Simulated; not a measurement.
# AlGaAs2: two normal modes frozen in

A grid of calculations on AlGaAs₂ (R3m, No. 160; 8 atoms in the cell), to see where the energy is lowest and how it rises around there.

Program: an electronic-structure code. Level of theory: DFT PBE, scalar-relativistic, plane waves, PAW. These are calculated values, not measurements.

8 further runs of the same task are left out: 8 set aside as unsound or not needed.

**1. The system as given**

It takes space group R3m (No. 160, trigonal). The conventional cell has a = 4.057 Å, b = 4.057 Å, c = 19.870 Å, α = 90.00°, β = 90.00°, γ = 120.00°. Al (site symmetry 3m) is surrounded by 4 As at 2.48 Å. Around Ga (site symmetry 3m) lie 4 As at 2.49 Å. Around As (site symmetry 3m) lie 1 Al at 2.48 Å and 3 Ga at 2.49 Å. Around As (site symmetry 3m) lie 3 Al at 2.48 Å and 1 Ga at 2.49 Å.

As a file:

```cif
data_structure
_symmetry_space_group_name_H-M 'P 1'
_symmetry_Int_Tables_number 1
_cell_length_a 7.0254
_cell_length_b 7.0254
_cell_length_c 7.0254
_cell_angle_alpha 33.567
_cell_angle_beta 33.567
_cell_angle_gamma 33.567
_cell_volume 94.43
loop_
_atom_site_label
_atom_site_type_symbol
_atom_site_fract_x
_atom_site_fract_y
_atom_site_fract_z
_atom_site_occupancy
Al1 Al 0.99973 0.99973 0.99973 1
Ga1 Ga 0.50016 0.50016 0.50016 1
As1 As 0.12463 0.12463 0.12463 1
As2 As 0.62548 0.62548 0.62548 1
```

It goes back to an entry of the Materials Project, which need not be the stable form.

This cell was relaxed beforehand with the same method: volume 23.61 Å³/atom, gap on the mesh 0.69 eV.

**2. Reference run: the relaxed cell repeated 2 times**

The input, input.yaml:

```yaml
crystal:
  lattice:
    - [2.028655882, -3.5137350587, 0.0]
    - [2.028655882, 1.1712450196, 6.6234030866]
    - [-6.0859676461, -3.5137350587, 0.0]
  atoms:
    - { symbol: Al, position: [0.5, 0.9991891509, 0.499729717] }
    - { symbol: Al, position: [0.0, 0.9991891509, 0.999729717] }
    - { symbol: Ga, position: [0.5, 0.5004876173, 0.0001625391] }
    - { symbol: Ga, position: [0.0, 0.5004876173, 0.5001625391] }
    - { symbol: As, position: [0.5, 0.3738989855, 0.6246329952] }
    - { symbol: As, position: [0.0, 0.3738989855, 0.1246329952] }
    - { symbol: As, position: [0.5, 0.8764272463, 0.1254757488] }
    - { symbol: As, position: [0.0, 0.8764272463, 0.6254757488] }
basis:
  ecutwfc: 420
kpoints:
  mp_grid: { grid: [8, 4, 4] }
hamiltonian:
  xc: pbe
  pseudopotentials: { kind: paw, paw: { folder: soft_1 } }
scf:
  occupations: { method: gaussian, width: 0.05 }
output:
  forces: true
  stress: true
  eigenvalues: true
```

Started as:

```
$ dft run input.yaml --threads 2 --pin off --max-ram 4096MiB --backend cpu --events-out ev --progress --plain --runs-dir out
```

The program printed, cut to the lines that bear on the results:

```text
Warning: RAYON_NUM_THREADS=2 ignored (pool sized by the plan → 2); use --threads N
[...]
Pseudopotentials: kind: paw
Pseudopotential: Al, paw, valence charge 3, recommended cutoff 420 eV (normal), <dir>
Pseudopotential: Ga, paw, valence charge 13, recommended cutoff 420 eV (normal), <dir>
Pseudopotential: As, paw, valence charge 15, recommended cutoff 420 eV (normal), <dir>
Functional definition: PBE
[...]
Crystal: 8 atoms, lattice volume = 188.851 Å³
Basis set: ecut = 420 eV, 3699 PW (Γ), exchange–correlation on 60×96×96 points (8 copies of the dense FFT grid, shifted against one another)
Bands: 56, of which v1, the nominal top of the filled ones, is band 46 counted from 1 (45 counted from 0)
Symmetry: 4 space group operations
[...]
E sigma→0 (E₀):  -28068.964957 eV
Fermi energy:    6.873113 eV
[...]
--- Forces (eV/Å), atoms counted from 1 ---
  atom   1  Al     0.00100241     0.00057874     0.00199424
  atom   2  Al     0.00100241     0.00057874     0.00199424
  atom   3  Ga     0.00270033     0.00155904     0.00139708
  atom   4  Ga     0.00270033     0.00155904     0.00139708
  atom   5  As    -0.00292461    -0.00168853    -0.00114901
  atom   6  As    -0.00292461    -0.00168853    -0.00114901
  atom   7  As    -0.00077894    -0.00044972    -0.00223553
  atom   8  As    -0.00077894    -0.00044972    -0.00223553
[...]
--- Stress (GPa, compression-positive) ---
       -0.015865      -0.008737      -0.006066
       -0.008737      -0.005777      -0.003502
       -0.006062      -0.003500      -0.010564
  P = ⅓ Tr σ = -0.0107 GPa (-0.107 kbar)
--- Band table (eV; the first three rows and the last of 50) ---
[...]
```

Wall time 57 s (2 threads of Arm Neoverse N1, shared host); peak memory 0.66 GiB.

**3. Harmonic modes of this cell**

Changes to input.yaml since step 2:

```diff
@@ -24,4 +24,8 @@
 output:
-  forces: true
-  stress: true
   eigenvalues: true
+phonons:
+  method: fd
+  supercell: [1, 1, 1]
+  amplitude: 0.02
+  eigenvectors: true
+  dielectric: false
```

Started as:

```
$ dft run input.yaml --threads 2 --pin off --max-ram 4096MiB --backend cpu --events-out ev --progress --plain --runs-dir out
```

The program printed, cut to the lines that bear on the results:

```text
Warning: RAYON_NUM_THREADS=2 ignored (pool sized by the plan → 2); use --threads N
[...]
Pseudopotentials: kind: paw
Pseudopotential: Al, paw, valence charge 3, recommended cutoff 420 eV (normal), <dir>
Pseudopotential: Ga, paw, valence charge 13, recommended cutoff 420 eV (normal), <dir>
Pseudopotential: As, paw, valence charge 15, recommended cutoff 420 eV (normal), <dir>
Functional definition: PBE
[...]
Crystal: 8 atoms, lattice volume = 188.851 Å³
[...]
  ASR residual per site (eV/Å²): 2.70e-4 2.70e-4 4.41e-4 4.41e-4 6.09e-4 6.09e-4 3.41e-4 3.41e-4
  Γ frequencies (cm⁻¹): 0.00 0.00 0.00 63.31 63.62 66.27 66.39 87.78 89.16 200.51 203.22 207.57 225.55 233.54 234.20 236.25 244.91 245.01 327.92 330.99 343.72 343.73 348.02 358.17
  density of states and harmonic sums: on the 15×10×10 q-mesh, interpolated from the force constants of a 1×1×1 supercell (no non-analytic term)
  largest difference from the sums on the solved wave vectors: F 4.12e-1 eV, S 6.70e-4 and C_V 2.58e-4 eV/K
[...]
```

It took 14 min on 2 threads of Arm Neoverse N1, shared host; peak memory 0.92 GiB.

The modes, lowest first (cm⁻¹, without the LO–TO term): 1: 0, 2: 0, 3: 0, 4: 63, 5: 64, 6: 66, 7: 66, 8: 88, 9: 89, 10: 201, 11: 203, 12: 208, 13: 226, 14: 234, 15: 234, 16: 236, 17: 245, 18: 245, 19: 328, 20: 331, 21: 344, 22: 344, 23: 348, 24: 358. The cell doubles the primitive one, so its zone centre also holds the primitive cell's point q = (0, 1/2, 1/2). Three modes near zero are the rigid translations.

**4. Plan of the scan**

The energy is mapped over two normal modes frozen in (zone-centre modes of the cell shown, which folds in the wave vector (0, 1/2, 1/2) of the primitive cell).

- amplitude of mode 4 (63 cm⁻¹), largest displacement: 7 values from −0.505 to 0.505 Å
- amplitude of mode 5 (64 cm⁻¹), largest displacement: 7 values from −0.505 to 0.505 Å

Nothing else is relaxed (the cell and all other modes fixed). Energies count from the relaxed high-symmetry cell. Points are written as (first, second).

The patterns, per unit of each coordinate (Å):

| atom | x1 | y1 | z1 | x2 | y2 | z2 |
| --- | --- | --- | --- | --- | --- | --- |
| Al1 | 0.249 | -0.431 | 0.000 | -0.341 | -0.197 | -0.550 |
| Al2 | -0.249 | 0.431 | 0.000 | 0.341 | 0.197 | 0.550 |
| Ga3 | -0.500 | 0.866 | 0.000 | 0.116 | 0.067 | 0.991 |
| Ga4 | 0.500 | -0.866 | 0.000 | -0.116 | -0.067 | -0.991 |
| As5 | 0.456 | -0.790 | 0.000 | -0.339 | -0.196 | -0.568 |
| As6 | -0.456 | 0.790 | 0.000 | 0.339 | 0.196 | 0.568 |
| As7 | -0.263 | 0.456 | 0.000 | 0.120 | 0.069 | 0.920 |
| As8 | 0.263 | -0.456 | 0.000 | -0.120 | -0.069 | -0.920 |

Below, 8 of the grid's runs; all are launched alike.

**5. Point (−0.505 Å, −0.505 Å)**

The input, input.yaml:

```yaml
crystal:
  lattice:
    - [2.028655882, -3.5137350587, 0.0]
    - [2.028655882, 1.1712450196, 6.6234030866]
    - [-6.0859676461, -3.5137350587, 0.0]
  atoms:
    - { symbol: Al, position: [0.4380262646, 1.0411607258, 0.4854204786] }
    - { symbol: Al, position: [0.0619737354, 0.957217576, 1.0140389554] }
    - { symbol: Ga, position: [0.6244666492, 0.424927881, -0.0154126111] }
    - { symbol: Ga, position: [-0.1244666492, 0.5760473536, 0.5157376893] }
    - { symbol: As, position: [0.3864043831, 0.417200669, 0.6109258873] }
    - { symbol: As, position: [0.1135956169, 0.330597302, 0.1383401031] }
    - { symbol: As, position: [0.5655369661, 0.8063150803, 0.1120549177] }
    - { symbol: As, position: [-0.0655369661, 0.9465394123, 0.6388965799] }
basis:
  ecutwfc: 420
kpoints:
  mp_grid: { grid: [8, 4, 4] }
hamiltonian:
  xc: pbe
  pseudopotentials: { kind: paw, paw: { folder: soft_1 } }
scf:
  occupations: { method: gaussian, width: 0.05 }
output:
  forces: true
  stress: true
  eigenvalues: true
  write_density: true
  write_potential: true
  elf: true
  volumetric_format: npy
```

Started as:

```
$ dft run input.yaml --threads 2 --pin off --max-ram 4096MiB --backend cpu --events-out ev --progress --plain --runs-dir out
```

The program printed, cut to the lines that bear on the results:

```text
Warning: RAYON_NUM_THREADS=2 ignored (pool sized by the plan → 2); use --threads N
[...]
Pseudopotentials: kind: paw
Pseudopotential: Al, paw, valence charge 3, recommended cutoff 420 eV (normal), <dir>
Pseudopotential: Ga, paw, valence charge 13, recommended cutoff 420 eV (normal), <dir>
Pseudopotential: As, paw, valence charge 15, recommended cutoff 420 eV (normal), <dir>
Functional definition: PBE
[...]
Crystal: 8 atoms, lattice volume = 188.851 Å³
[...]
  atom   5  As    -0.22695076    -0.92561804    -0.30347209
  atom   6  As    -0.43173371     0.18606587     0.45898636
  atom   7  As    -0.40305386     0.22366306     0.91359513
  atom   8  As    -0.21376228    -0.62735439    -0.38165563
[...]
--- Stress (GPa, compression-positive) ---
       -2.425802      -0.542455       1.048349
       -0.542457      -1.333892      -1.155952
        1.048344      -1.155948      -1.370204
  P = ⅓ Tr σ = -1.7100 GPa (-17.100 kbar)
--- Band table (eV; the first three rows and the last of 68) ---
[...]
```

Run time: 1.9 min. Hardware: 2 threads of Arm Neoverse N1, shared host; peak memory 0.74 GiB.

Density in a lattice plane of the grid's cell (edges 4.06 and 7.03 Å, at 0.417 of the third edge), which holds Ga and As.

Ten even steps from '0' (0.04 e/Å³) to '9' (35.53 e/Å³):
```
00000000462000
00000000000000
00000000000000
00000000000000
00000000000000
00000000000000
00001551000000
00002982000000
00000220000000
00000000000000
00000000000000
00000000000000
00000000000000
00000000000000
00000000000000
00000000000000
00000000000000
00000000000000
00000000110000
00000001792000
```
Columns run along the first of these edges and rows up along the second, over one cell in 14 and 20 even steps from the bottom left corner. Atoms in the plane (fractional): Ga at (0.62, 0.98), As at (0.39, 0.61).

ELF in the same plane.

Values, 12 rows by 6 columns:
```
0.32 0.14 0.28 0.20 0.08 0.31
0.06 0.12 0.46 0.43 0.30 0.30
0.09 0.59 0.70 0.73 0.53 0.12
0.34 0.69 0.25 0.43 0.55 0.15
0.43 0.71 0.09 0.29 0.66 0.31
0.29 0.63 0.57 0.63 0.67 0.28
0.27 0.26 0.30 0.46 0.43 0.26
0.65 0.59 0.20 0.07 0.15 0.37
0.73 0.70 0.65 0.15 0.09 0.54
0.58 0.50 0.74 0.38 0.24 0.59
0.66 0.64 0.75 0.27 0.24 0.52
0.64 0.56 0.42 0.10 0.04 0.32
```
Columns run along the first of these edges and rows up along the second, over one cell in 6 and 12 even steps from the bottom left corner. Atoms in the plane (fractional): Ga at (0.62, 0.98), As at (0.39, 0.61).

Both are smooth fields of the valence electrons: close to the nuclei they are not physical.

The highest ELF values outside the cores: 0.93 on the Al–As line, 1.0 Å from Al; 0.79 beside As, off the lines to its neighbours, 1.1 Å from As; 0.78 on the As–Ga line, 1.1 Å from As.

That is 1.45 eV from the zero.

**6. Point (0.000 Å, −0.505 Å)**

The input, input.yaml:

```yaml
crystal:
  lattice:
    - [2.028655882, -3.5137350587, 0.0]
    - [2.028655882, 1.1712450196, 6.6234030866]
    - [-6.0859676461, -3.5137350587, 0.0]
  atoms:
    - { symbol: Al, position: [0.5, 1.0411607258, 0.4854204786] }
    - { symbol: Al, position: [0.0, 0.957217576, 1.0140389554] }
    - { symbol: Ga, position: [0.5, 0.424927881, -0.0154126111] }
    - { symbol: Ga, position: [0.0, 0.5760473536, 0.5157376893] }
    - { symbol: As, position: [0.5, 0.417200669, 0.6109258873] }
    - { symbol: As, position: [0.0, 0.330597302, 0.1383401031] }
    - { symbol: As, position: [0.5, 0.8063150803, 0.1120549177] }
    - { symbol: As, position: [0.0, 0.9465394123, 0.6388965799] }
basis:
  ecutwfc: 420
kpoints:
  mp_grid: { grid: [8, 4, 4] }
hamiltonian:
  xc: pbe
  pseudopotentials: { kind: paw, paw: { folder: soft_1 } }
scf:
  occupations: { method: gaussian, width: 0.05 }
output:
  forces: true
  stress: true
  eigenvalues: true
```

Started as:

```
$ dft run input.yaml --threads 2 --pin off --max-ram 4096MiB --backend cpu --events-out ev --progress --plain --runs-dir out
```

The program printed, cut to the lines that bear on the results:

```text
Warning: RAYON_NUM_THREADS=2 ignored (pool sized by the plan → 2); use --threads N
[...]
Pseudopotentials: kind: paw
Pseudopotential: Al, paw, valence charge 3, recommended cutoff 420 eV (normal), <dir>
Pseudopotential: Ga, paw, valence charge 13, recommended cutoff 420 eV (normal), <dir>
Pseudopotential: As, paw, valence charge 15, recommended cutoff 420 eV (normal), <dir>
Functional definition: PBE
[...]
Crystal: 8 atoms, lattice volume = 188.851 Å³
[...]
  atom   5  As    -0.47401683    -0.27367374    -0.24686765
  atom   6  As    -0.03424041    -0.01976871     0.60543009
  atom   7  As    -0.17744032    -0.10244522     0.95343528
  atom   8  As    -0.34455130    -0.19892679    -0.32965319
[...]
--- Stress (GPa, compression-positive) ---
       -2.128327      -1.169729      -0.119955
       -1.169729      -0.777641      -0.069256
       -0.119956      -0.069257      -1.327288
  P = ⅓ Tr σ = -1.4111 GPa (-14.111 kbar)
--- Band table (eV; the first three rows and the last of 50) ---
[...]
```

It took 61 s on 2 threads of Arm Neoverse N1, shared host; peak memory 0.65 GiB.

Energy on the map's scale: 0.77 eV.

**7. Variant: mp_grid.shift [0.5, 0.5, 0.5], occupations.method tetrahedron, ecutwfc left out, width left out**

Changes to input.yaml since step 6:

```diff
@@ -14,6 +14,4 @@
     - { symbol: As, position: [0.0, 0.9465394123, 0.6388965799] }
-basis:
-  ecutwfc: 420
 kpoints:
-  mp_grid: { grid: [8, 4, 4] }
+  mp_grid: { grid: [8, 4, 4], shift: [0.5, 0.5, 0.5] }
 hamiltonian:
@@ -22,6 +20,6 @@
 scf:
-  occupations: { method: gaussian, width: 0.05 }
+  occupations: { method: tetrahedron }
 output:
   forces: true
+  eigenvalues: true
   stress: true
-  eigenvalues: true
```

Started as:

```
$ dft run input.yaml --threads 2 --pin off --max-ram 4096MiB --backend cpu --events-out ev --progress --plain --runs-dir out
```

The program printed, cut to the lines that bear on the results:

```text
Warning: output.forces, output.stress, relax.cell or npt_langevin: where a Kohn–Sham band that disperses or a degenerate level is filled in part under the method tetrahedron, the forces or the stress that this run publishes need not agree with its energy (scf.occupations.method in the [...]
Warning: RAYON_NUM_THREADS=2 ignored (pool sized by the plan → 2); use --threads N
band count auto-derived: 57 (N_el = 92.0; filled up to band 46; 56 by the electrons, moments and atoms)
[...]
Pseudopotentials: kind: paw
Pseudopotential: Al, paw, valence charge 3, recommended cutoff 420 eV (normal), <dir>
[...]
  atom   2  Al     0.31906490     0.18421221    -0.07918854
  atom   3  Ga     0.33913875     0.19580185     0.30286941
  atom   4  Ga     0.13977478     0.08069901    -0.81792819
  atom   5  As    -0.46626277    -0.26919694    -0.25354535
  atom   6  As    -0.03313022    -0.01912774     0.61337893
  atom   7  As    -0.17747483    -0.10246514     0.95119428
  atom   8  As    -0.34440211    -0.19884065    -0.32956563
[...]
--- Stress (GPa, compression-positive) ---
       -2.115660      -1.160582      -0.114908
       -1.160582      -0.775535      -0.066342
       -0.114909      -0.066343      -1.285550
  P = ⅓ Tr σ = -1.3922 GPa (-13.922 kbar)
--- Band table (eV; the first three rows and the last of 32) ---
[...]
```

Wall time 44 s (2 threads of Arm Neoverse N1, shared host); peak memory 0.55 GiB.

| run | ending | energy change | pressure (GPa) | gap (eV) | force (eV/Å) | cycles | time |
| --- | --- | --- | --- | --- | --- | --- | --- |
| step 6 | converged | 0 | -1.4 | 0.18 | 0.98 | 10 | 61 s |
| variant | converged | -1.3 meV/atom (σ→0) | -1.4 | 0.97 | 0.97 | 10 | 44 s |

Changing the k-point mesh and smearing moves the energy by -1.3 meV/atom (σ→0 values), and the gap on the mesh goes from 0.18 to 0.97 eV. More than one kind of setting changed, and this run alone doesn't tell their shares apart. A gap read on a mesh depends on which points the mesh holds, and a coarse mesh shifts the density too.

(Continued in part 2 of 3.)
